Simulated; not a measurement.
# Molecular dynamics of HfFeSi

The input (input.yaml):

```yaml
accuracy: low
crystal:
  lattice:
    - [-6.42312, -4.035837, 0.0]
    - [6.42312, -4.035837, 0.0]
    - [0.0, 0.0, 6.940232]
  atoms:
    - { symbol: Hf, position: [0.8803408, 0.8696592, 0.3010384] }
    - { symbol: Hf, position: [0.1303408, 0.6196592, 0.1989616] }
    - { symbol: Hf, position: [0.1196592, 0.1303408, 0.6989616] }
    - { symbol: Hf, position: [0.8696592, 0.3803408, 0.8010384] }
    - { symbol: Fe, position: [0.2969757, 0.4530243, 0.9408227] }
    - { symbol: Fe, position: [0.0469757, 0.7030243, 0.5591773] }
    - { symbol: Fe, position: [0.7030243, 0.5469757, 0.0591773] }
    - { symbol: Fe, position: [0.9530243, 0.2969757, 0.4408227] }
    - { symbol: Si, position: [0.2293006, 0.5206994, 0.6076169] }
    - { symbol: Si, position: [0.9793006, 0.7706994, 0.8923831] }
    - { symbol: Si, position: [0.7706994, 0.4793006, 0.3923831] }
    - { symbol: Si, position: [0.0206994, 0.2293006, 0.1076169] }
    - { symbol: Hf, position: [0.3803408, 0.3696592, 0.3010384] }
    - { symbol: Hf, position: [0.6303408, 0.1196592, 0.1989616] }
    - { symbol: Hf, position: [0.6196592, 0.6303408, 0.6989616] }
    - { symbol: Hf, position: [0.3696592, 0.8803408, 0.8010384] }
    - { symbol: Fe, position: [0.7969757, 0.9530243, 0.9408227] }
    - { symbol: Fe, position: [0.5469757, 0.2030243, 0.5591773] }
    - { symbol: Fe, position: [0.2030243, 0.0469757, 0.0591773] }
    - { symbol: Fe, position: [0.4530243, 0.7969757, 0.4408227] }
    - { symbol: Si, position: [0.7293006, 0.0206994, 0.6076169] }
    - { symbol: Si, position: [0.4793006, 0.2706994, 0.8923831] }
    - { symbol: Si, position: [0.2706994, 0.9793006, 0.3923831] }
    - { symbol: Si, position: [0.5206994, 0.7293006, 0.1076169] }
basis:
  ecutwfc: 420.0
kpoints:
  mp_grid: { grid: [2, 2, 2] }
hamiltonian:
  xc: pbe
scf:
  occupations: { method: fermi_dirac, width: 0.3 }
  lower_state_search: "off"
md:
  timestep: 1.5
  n_steps: 180
  ensemble: nvt_langevin
  temperature: 3500.0
  initial_velocities: maxwell_boltzmann
  seed: 584579
  friction: 0.02
```

Launched with:

```bash
$ dft run input.yaml --threads 4 --pin off --max-ram 10240MiB --backend cpu --events-out ev --progress --plain --runs-dir out
```

It starts from an unrelaxed structure (largest force component 0.25 eV/Å).

Output, in part (step lines):

```
md step     0: t =     0.00 fs  T =  3354.2 K  F+E_penalty+E_count = -166721.62858157 eV  E_kin = 10.405430 eV  (9 SCF iters)
md step     1: t =     1.50 fs  T =  3110.5 K  F+E_penalty+E_count = -166721.59579554 eV  E_kin = 9.649540 eV  (9 SCF iters)
md step     2: t =     3.00 fs  T =  3159.8 K  F+E_penalty+E_count = -166721.47795933 eV  E_kin = 9.802305 eV  (9 SCF iters)
md step     3: t =     4.50 fs  T =  3273.2 K  F+E_penalty+E_count = -166721.28643123 eV  E_kin = 10.154241 eV  (9 SCF iters)
md step     4: t =     6.00 fs  T =  2981.8 K  F+E_penalty+E_count = -166721.02848163 eV  E_kin = 9.250396 eV  (9 SCF iters)
md step     5: t =     7.50 fs  T =  2837.4 K  F+E_penalty+E_count = -166720.71048803 eV  E_kin = 8.802331 eV  (8 SCF iters)
md step     6: t =     9.00 fs  T =  2524.6 K  F+E_penalty+E_count = -166720.36339323 eV  E_kin = 7.831947 eV  (8 SCF iters)
md step     7: t =    10.50 fs  T =  2669.6 K  F+E_penalty+E_count = -166719.99341659 eV  E_kin = 8.281790 eV  (8 SCF iters)
[... lines left out ...]
md step   180: t =   270.00 fs  T =  3495.3 K  F+E_penalty+E_count = -166711.16410648 eV  E_kin = 10.843366 eV  (9 SCF iters)
```

The steps, from the saved trajectory:

```json
{"time (fs)": "0.0", "T (K)": "3354", "potential energy less start (eV)": "0.000"}
{"time (fs)": "9.0", "T (K)": "2525", "potential energy less start (eV)": "1.265"}
{"time (fs)": "18.0", "T (K)": "1930", "potential energy less start (eV)": "3.497"}
{"time (fs)": "27.0", "T (K)": "1602", "potential energy less start (eV)": "4.903"}
{"time (fs)": "36.0", "T (K)": "2406", "potential energy less start (eV)": "5.493"}
{"time (fs)": "45.0", "T (K)": "2064", "potential energy less start (eV)": "6.320"}
{"time (fs)": "54.0", "T (K)": "2802", "potential energy less start (eV)": "6.826"}
{"time (fs)": "63.0", "T (K)": "2633", "potential energy less start (eV)": "7.352"}
{"time (fs)": "72.0", "T (K)": "2125", "potential energy less start (eV)": "9.007"}
{"time (fs)": "81.0", "T (K)": "2324", "potential energy less start (eV)": "9.388"}
{"time (fs)": "90.0", "T (K)": "2816", "potential energy less start (eV)": "7.804"}
{"time (fs)": "99.0", "T (K)": "3044", "potential energy less start (eV)": "7.491"}
{"time (fs)": "108.0", "T (K)": "2574", "potential energy less start (eV)": "7.658"}
{"time (fs)": "117.0", "T (K)": "2642", "potential energy less start (eV)": "7.476"}
{"time (fs)": "126.0", "T (K)": "3208", "potential energy less start (eV)": "7.121"}
{"time (fs)": "135.0", "T (K)": "3968", "potential energy less start (eV)": "6.906"}
{"time (fs)": "144.0", "T (K)": "3937", "potential energy less start (eV)": "8.123"}
{"time (fs)": "153.0", "T (K)": "4505", "potential energy less start (eV)": "9.829"}
{"time (fs)": "162.0", "T (K)": "3551", "potential energy less start (eV)": "11.239"}
{"time (fs)": "171.0", "T (K)": "3825", "potential energy less start (eV)": "10.803"}
{"time (fs)": "180.0", "T (K)": "3536", "potential energy less start (eV)": "9.638"}
{"time (fs)": "189.0", "T (K)": "3311", "potential energy less start (eV)": "8.912"}
{"time (fs)": "198.0", "T (K)": "3428", "potential energy less start (eV)": "9.147"}
{"time (fs)": "207.0", "T (K)": "3342", "potential energy less start (eV)": "10.111"}
{"time (fs)": "216.0", "T (K)": "2623", "potential energy less start (eV)": "11.213"}
{"time (fs)": "225.0", "T (K)": "2820", "potential energy less start (eV)": "11.665"}
{"time (fs)": "234.0", "T (K)": "2901", "potential energy less start (eV)": "11.742"}
{"time (fs)": "243.0", "T (K)": "3696", "potential energy less start (eV)": "10.372"}
{"time (fs)": "252.0", "T (K)": "5037", "potential energy less start (eV)": "8.500"}
{"time (fs)": "261.0", "T (K)": "4079", "potential energy less start (eV)": "8.486"}
{"time (fs)": "270.0", "T (K)": "3495", "potential energy less start (eV)": "10.464"}
```

All steps were run. A run of 0.27 ps of so small a system gives no equilibrium averages. Spin polarisation was left off. Limits of this set-up: coarse k mesh, magnetic elements without spin, low accuracy level.

Mean squared displacements from the first frame to the last, about the centre of mass: Hf 0.16 Å², Fe 0.11 Å², Si 0.15 Å².

Last frame:

```xyz
24
Lattice="-6.4231 -4.0358 0.0000 6.4231 -4.0358 0.0000 0.0000 0.0000 6.9402" Properties=species:S:1:pos:R:3
Hf 0.380 -7.803 2.384
Hf 3.969 -3.621 1.383
Hf 0.405 -1.305 4.997
Hf -2.750 -5.315 5.662
Fe 1.195 -3.136 6.332
Fe 4.412 -3.023 4.235
Fe -0.503 -5.124 0.302
Fe -4.182 -5.528 2.848
Si 1.892 -3.003 4.462
Si -0.738 -7.482 6.076
Si -2.025 -5.570 2.398
Si 1.665 -1.333 0.457
Hf 0.590 -3.110 2.072
Hf -2.793 -3.438 1.315
Hf 0.043 -5.148 4.698
Hf 3.092 -5.409 5.632
Fe 1.400 -7.290 6.717
Fe -1.990 -3.421 3.879
Fe -0.706 -1.341 0.449
Fe 2.223 -5.049 3.302
Si -4.058 -3.353 3.991
Si -1.028 -3.194 6.036
Si 4.709 -5.313 3.019
Si 1.468 -5.319 0.797
```

Time of the run: 27 min on 4 threads of AMD EPYC 7R43 64-Core Processor (Zen 3), with other jobs on the host, peak memory 2.6 GiB.
